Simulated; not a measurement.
# GdIn: LAPW beside PAW, part 3 of 3

The same cell of GdIn is computed with all-electron LAPW, PAW on the default files and datasets made for this crystal, to set the results side by side.

DFT PBE; a database cell (COD). «Crystal datasets» are all-electron PAW datasets made for this crystal. The steps go on from the part before.

## Step 4: Datasets made for this crystal

Contents of input.yaml:

```yaml
crystal:
  lattice:
    - [3.83, 0.0, 0.0]
    - [0.0, 3.83, 0.0]
    - [0.0, 0.0, 3.83]
  atoms:
    - { symbol: Gd, position: [0.0, 0.0, 0.0], spin: 7.0 }
    - { symbol: In, position: [0.5, 0.5, 0.5] }
magnetization:
  spin_polarized: true
kpoints:
  mp_grid: { grid: [10, 10, 10] }
  band_path:
    path:
      - [0.0, 0.0, 0.0]
      - [0.0, 0.5, 0.0]
      - [0.5, 0.5, 0.0]
      - [0.0, 0.0, 0.0]
      - [0.5, 0.5, 0.5]
      - [0.0, 0.5, 0.0]
      - [0.5, 0.5, 0.5]
      - [0.5, 0.5, 0.0]
    npoints: 8
scf:
  occupations: { method: fermi_dirac, width: 0.05 }
hamiltonian:
  xc: pbe
  pseudopotentials: { kind: all_electron, datasets: crystal }
output:
  forces: true
  stress: true
  eigenvalues: true
  efg: { contact_densities: true }
```

Started as:

```sh
$ dft run input.yaml --threads 1 --pin off --max-ram 3072MiB --backend cpu --events-out ev --progress --plain --runs-dir out
```

Log:

```text
hamiltonian.pseudopotentials.datasets: crystal makes datasets for this crystal and solves the spheres of its atoms anew in each pass: cutoff 280.0 eV, the density's 1120.0 eV; for an error of 0.50 meV an atom under PBE, 1.0 meV for the cell; an energy difference from a run of another recipe may be off by several times the error for the cell, under r2SCAN by more, where some 0.1 meV an atom stays at smaller errors; In in spheres of 1.376 Å, 13 of its electrons in bands; Gd in spheres of 1.376 Å, 18 of its electrons in bands
In, Gd: output.efg is read without spin–orbit coupling, which moves field gradients at and beside such atoms by some per cent and up to a factor of two; PAW files take it under magnetization.noncollinear and magnetization.spin_orbit
Engine: dft
Pseudopotentials: kind: all_electron
Pseudopotential: Gd, paw, valence charge 18, recommended cutoff 280 eV (normal), Koelling and Harmon's equation, gaussian nucleus
Pseudopotential: In, paw, valence charge 13, recommended cutoff 280 eV (normal), Koelling and Harmon's equation, gaussian nucleus
Functional definition: PBE
  parameter kappa = 0.804
  parameter beta = 0.06672455060314922
  exchange = pbe_x(kappa = kappa, mu = beta*pi^2/3)
  correlation = pbe_c(beta = beta)
a search for the magnetic state begins, with frozen cores and fixed partial waves. It gives no result and prints no iterations
the search for the magnetic state of this step took 11 SCF iterations with frozen cores. It stayed in its first state, in which the spheres begin
Crystal: 2 atoms, lattice volume = 56.182 Å³
Basis set: ecut = 280 eV, 619 PW (Γ), exchange–correlation on 48×48×48 points (8 copies of the dense FFT grid, shifted against one another)
Bands: 23, of which v1, the nominal top of the filled ones, is band 16 counted from 1 (15 counted from 0)
Symmetry: 48 space group operations
Space group: Pm-3m (ITA 221), of the structure as read, at distance tolerance 3.8e-5 Å
Magnetic group: BNS 221.92 (UNI 1594), of the structure as read, at distance tolerance 3.8e-5 Å
k-points: 56 of 1000
Non-local potential: Gd, projectors of the file, l = 0: 2, l = 1: 2, l = 2: 1, l = 3: 2
Non-local potential: In, projectors of the file, l = 0: 1, l = 1: 1, l = 2: 2
PAW form: soft (Blöchl's): semilocal exchange-correlation on the pseudo side does not see the compensation charge
PAW one-centre angular grid: Gd, 590 points (default); XC on its mesh's 1837 points in the sphere
PAW one-centre angular grid: In, 590 points (default); XC on its mesh's 1869 points in the sphere
Initial density: read from a saved state, or passed on in memory by an earlier SCF of this step, an earlier step, the calling program or the single point that the run made first
Starting moments: Σ|m| = 7 μB on 1 of 2 sites; this step starts from the density that it was given
Initial wavefunctions: pseudopotential atomic-orbital guess
Functional: x = pbe(κ = 0.804, μ = 0.2195149727645171), c = pbe(β = 0.06672455060314922)
iter 1 solved again at ethr=6.33e-5 eV; its pass at ethr=1.00e-1 eV (dr2=1.96e-2 eV) is discarded
SCF iter   1: F=—  HF=-466740.265852 eV  |F-HF|=—  |Δ(HF+E_count)|=         —  Δρ=5.09e-3 (↑2.02e-3 ↓5.09e-3)  dr2=1.83e-2  dr2_m=4.66e-3  M=7.145 μB ∫|m|=7.258 μB  β_m=0.30  ethr=6.33e-5  ⟨swp⟩=4.6  Hψ=15439  notcnv=1
preconditioner: auto → Kerker (q_TF=auto, 2.471 Å⁻¹)  [metal: Δε(μ)=0.018 eV  Ē_g=12.580 eV  σ=0.050 eV  W_gap=0.09  n_scr=18 (ndim 8)  ℏωp=26.7 eV  f_vac=0.000  D(μ)=1.64/eV (n_scr^D=6)]
spin=Collinear: Kerker preconditioning applied to the charge; magnetization (m = ρ↑ − ρ↓) channel mixes plain (no charge-response kernel on spin).
SCF iter   2: F=—  HF=-466740.262324 eV  |F-HF|=—  |Δ(HF+E_count)|=   3.53e-3  Δρ=2.11e-3 (↑1.85e-3 ↓2.11e-3)  dr2=4.55e-3  dr2_m=1.06e-4  M=7.188 μB ∫|m|=7.313 μB  β_m=0.33  ethr=5.90e-5  ⟨swp⟩=3.2  Hψ=5672  notcnv=0  defer=2
SCF iter   3: F=—  HF=-466740.260763 eV  |F-HF|=—  |Δ(HF+E_count)|=   1.56e-3  Δρ=1.19e-3 (↑1.19e-3 ↓8.03e-4)  dr2=6.51e-4  dr2_m=1.18e-4  M=7.175 μB ∫|m|=7.296 μB  β_m=0.54  ethr=1.47e-5  ⟨swp⟩=3.0  Hψ=5405  notcnv=0  defer=1
SCF iter   4: F=—  HF=-466740.262987 eV  |F-HF|=—  |Δ(HF+E_count)|=   2.22e-3  Δρ=9.54e-4 (↑6.02e-4 ↓9.54e-4)  dr2=1.09e-3  dr2_m=3.05e-5  M=7.183 μB ∫|m|=7.306 μB  β_m=0.54  ethr=2.10e-6  ⟨swp⟩=3.3  Hψ=5539  notcnv=0  defer=2
SCF iter   5: F=—  HF=-466740.262814 eV  |F-HF|=—  |Δ(HF+E_count)|=   1.73e-4  Δρ=6.12e-4 (↑2.88e-4 ↓6.12e-4)  dr2=4.64e-4  dr2_m=1.73e-5  M=7.181 μB ∫|m|=7.304 μB  β_m=0.52  ethr=2.10e-6  ⟨swp⟩=2.1  Hψ=5836  notcnv=0  defer=2
iter 6 solved again at ethr=2.86e-8 eV; its pass at ethr=1.50e-6 eV (dr2=8.87e-6 eV) is discarded
SCF iter   6: F=—  HF=-466740.262673 eV  |F-HF|=—  |Δ(HF+E_count)|=   1.42e-4  Δρ=7.33e-5 (↑7.33e-5 ↓4.97e-5)  dr2=8.39e-6  dr2_m=6.18e-7  M=7.177 μB ∫|m|=7.298 μB  β_m=0.52  ethr=2.86e-8  ⟨swp⟩=3.5  Hψ=11021  notcnv=0  defer=3
SCF iter   7: F=—  HF=-466740.262671 eV  |F-HF|=—  |Δ(HF+E_count)|=   1.74e-6  Δρ=8.01e-5 (↑3.96e-5 ↓8.01e-5)  dr2=3.51e-6  dr2_m=1.09e-6  M=7.176 μB ∫|m|=7.297 μB  β_m=0.76  ethr=2.71e-8  ⟨swp⟩=2.7  Hψ=4768  notcnv=0  defer=2
SCF iter   8: F=—  HF=-466740.262673 eV  |F-HF|=—  |Δ(HF+E_count)|=   2.21e-6  Δρ=1.13e-5 (↑9.03e-6 ↓1.13e-5)  dr2=2.23e-7  dr2_m=1.64e-8  M=7.176 μB ∫|m|=7.297 μB  β_m=0.87  ethr=1.13e-8  ⟨swp⟩=3.0  Hψ=5204  notcnv=0  defer=2
SCF iter   9: F=—  HF=-466740.262673 eV  |F-HF|=—  |Δ(HF+E_count)|=   3.38e-8  Δρ=6.59e-6 (↑2.70e-6 ↓6.59e-6)  dr2=4.33e-8  dr2_m=3.80e-9  M=7.176 μB ∫|m|=7.297 μB  β_m=0.94  ethr=7.18e-10  ⟨swp⟩=3.2  Hψ=5723  notcnv=0  defer=2
SCF iter  10: F=-466740.262673 eV  HF=-466740.262673 eV  |F-HF|=3.49e-9  |Δ(HF+E_count)|=   4.13e-9  Δρ=1.99e-6 (↑9.03e-7 ↓1.99e-6)  dr2=4.25e-9  dr2_m=4.42e-10  M=7.176 μB ∫|m|=7.297 μB  ethr=1.40e-10  ⟨swp⟩=3.0  Hψ=4967  notcnv=0  defer=2
SCF 1 converged in 10 iterations: F = -466740.262674 eV  dr2 = 4.25e-9
  Residual-converged pass: ⟨swp⟩=3.4  Hψ=4994  notcnv=0  max |occ|·‖R‖ = 5.3e-6 eV (tolerance 5.3e-6 eV)  dr2=4.14e-9  dr2_m=4.22e-10  dr2_onsite=5.50e-9  max |Δocc| = 6.5e-10
NSCF: frozen V_eff on 57 k-points
SCF converged after 10 iterations
Magnetization: 7.1757 μB (19.0878 up, 11.9122 down)
Absolute magnetization: 7.2965 μB (∫|ρ↑−ρ↓|)
Spin contamination: 0.0699 ħ² per cell (⟨S²⟩ above its minimum at these occupations)
Per-site moments (μB) at R_I (Å): [(7.0565769881688, 1.3682118848039402), (-0.04747009228197038, 1.3682118848039402)]
Free energy (F): -466740.262674 eV
Harris-Foulkes:  -466740.262674 eV  (|F-HF|=3.49e-9)
Internal energy: -466740.250493 eV  (E = F + TS)
E sigma→0 (E₀):  -466740.256583 eV
Entropy (-TS):   -0.012181 eV (-6.091 meV/atom)
Past the cutoff: the bands carry plane waves up to 1.75 times it, of which those up to 1.5 times it add -0.000449 eV an atom, each by itself; the spheres take 0.000379 eV an atom off the energy for waves past 1.75 times it
By the cutoff:   a pressure is off by up to 0.007 GPa (1.2 times the spheres' own share and the shells' term, over an atom's volume, and 0.004 GPa: a bound that held against runs at twice the plane waves)
Past the cutoffs: a stress includes 0.0021 GPa for waves and charges beyond them, in addition to the slope of what the spheres take
In the spheres:  the bands' charges fall short by 2.0e-6 e at most (sound up to 1e-3)
Fermi energy:    14.893866 eV
--- Per-component energies (eV) ---
  The terms above E_closure are by the made datasets' own strengths, without shells solved beside the bands.
--- Forces (eV/Å), atoms counted from 1 ---
  atom   1  Gd    -0.00000000    -0.00000000     0.00000000
  atom   2  In     0.00000000    -0.00000000    -0.00000000
  max |Σ_I F_I| component: 5.80e-29 eV/Å
--- Stress (GPa, compression-positive) ---
       -0.680588       0.000000       0.000000
       -0.000000      -0.680588       0.000000
        0.000000       0.000000      -0.680588
  P = ⅓ Tr σ = -0.6806 GPa (-6.806 kbar)
--- PAW observables at the nuclei: V_zz in 10²¹ V/m², potentials from the cell's mean, atoms counted from 1 ---
  atom   1  Gd V_zz =    -0.000000   η = 0.0000   by run symmetry: forbidden
            electrostatic potential = -11777.087850 V   contact ρ = 3981416.813654 e/Å³   contact ρ_s (e/Å³): all electrons +7.517440, valence +48.754664
  atom   2  In V_zz =    +0.000000   η = 0.0000   by run symmetry: forbidden
            electrostatic potential = -7941.897060 V   contact ρ = 1132986.500809 e/Å³   contact ρ_s (e/Å³): all electrons -4.662864, valence -4.625435
--- Band table (eV; the first three rows and the last of 112) ---
  k-point 0 ↑: bands = ["-30.4671", "-7.8294", "-7.8294", "-7.8294", "0.5361", "0.5361", "0.6063", "0.6063", "0.6063", "7.0416", "10.1711", "10.1711", "10.1711", "10.1836", "10.1836", "10.1836", "10.2403", "14.2188", "14.2188", "17.9610", "17.9610"]
  k-point 1 ↑: bands = ["-30.4662", "-7.8522", "-7.8278", "-7.8278", "0.5372", "0.5470", "0.6048", "0.6048", "0.6068", "7.1701", "10.1653", "10.1736", "10.1736", "10.1820", "10.1858", "10.1858", "10.2401", "14.1367", "14.2548", "17.1976", "17.1976"]
  k-point 2 ↑: bands = ["-30.4637", "-7.9114", "-7.8237", "-7.8237", "0.5402", "0.5755", "0.6009", "0.6009", "0.6082", "7.5451", "10.1520", "10.1779", "10.1787", "10.1787", "10.1933", "10.1933", "10.2394", "13.6325", "14.3529", "16.4422", "16.4422"]
  k-point 55 ↓: bands = ["-27.3281", "-5.7419", "-5.7419", "-5.7419", "0.5711", "0.5711", "0.5711", "0.6999", "0.6999", "12.0112", "12.6200", "12.6200", "12.6200", "15.3243", "15.3243", "15.3243", "15.3944", "15.3944", "15.3944", "15.6037", "19.5297"]
```

Wall time 93 s (1 thread of Intel Xeon Platinum 8259CL at 2.50GHz (Skylake/Cascade Lake), shared host); peak memory 0.8 GiB.

In short: pressure -0.68 GPa; no gap; spin moments Gd1 7.06, In2 -0.05 μB.

```
atom  contact density (e/Å³)
 Gd1                 3981417
 In2                 1132987
```

## Step 5: Side by side

| method | pressure (GPa) | moment Gd1 (μB) | moment In2 (μB) | SCF cycles, by the record's count |
| --- | --- | --- | --- | --- |
| LAPW | -0.68 | 7.12 | -0.05 | 13 |
| PAW | -0.69 | 7.06 | -0.05 | 10 |
| crystal datasets | -0.68 | 7.06 | -0.05 | 10 |

## Step 6: Summary of results

What follows sums up all 3 parts.

```
           quantity                                              value
           pressure  LAPW -0.68, PAW -0.69, crystal datasets -0.68 GPa
         gap (LAPW)                                               none
spin moments (LAPW)                             Gd1 7.12, In2 -0.05 μB
Bader charges (PAW)                             Gd1 +1.11, In2 -1.11 e
  highest ELF (PAW)                               0.47, 1.91 Å from In
```

**Reading.** At this geometry the cell is under tension of 0.7 GPa, so it would shrink if let go. Bands cross the Fermi level: the crystal is a metal at this level. Within 0.3 eV of the Fermi level the largest projected share is Gd 4f (42 %). The projection holds only the free atom's occupied shells (Gd 6s, Gd 5d, Gd 4f, In 5s, In 5p in this range). PAW lies less than 0.01 GPa from LAPW in pressure. Site moments are counted in spheres whose radii differ between the methods. LAPW took about 2.4 times as long as PAW (2.1 min against 53 s, on a shared host and with the outputs that each input asks for). No U acts on the open f shell, so these are results of the method and may differ from the real material's. Other magnetic orders may lie lower; this is the state that the run reached. Spin-orbit coupling is left out, though the cell holds Gd; in elements this heavy it can shift bands and gaps by tenths of an eV. With one magnetic atom in the cell only ferromagnetic order fits; the real order can differ.
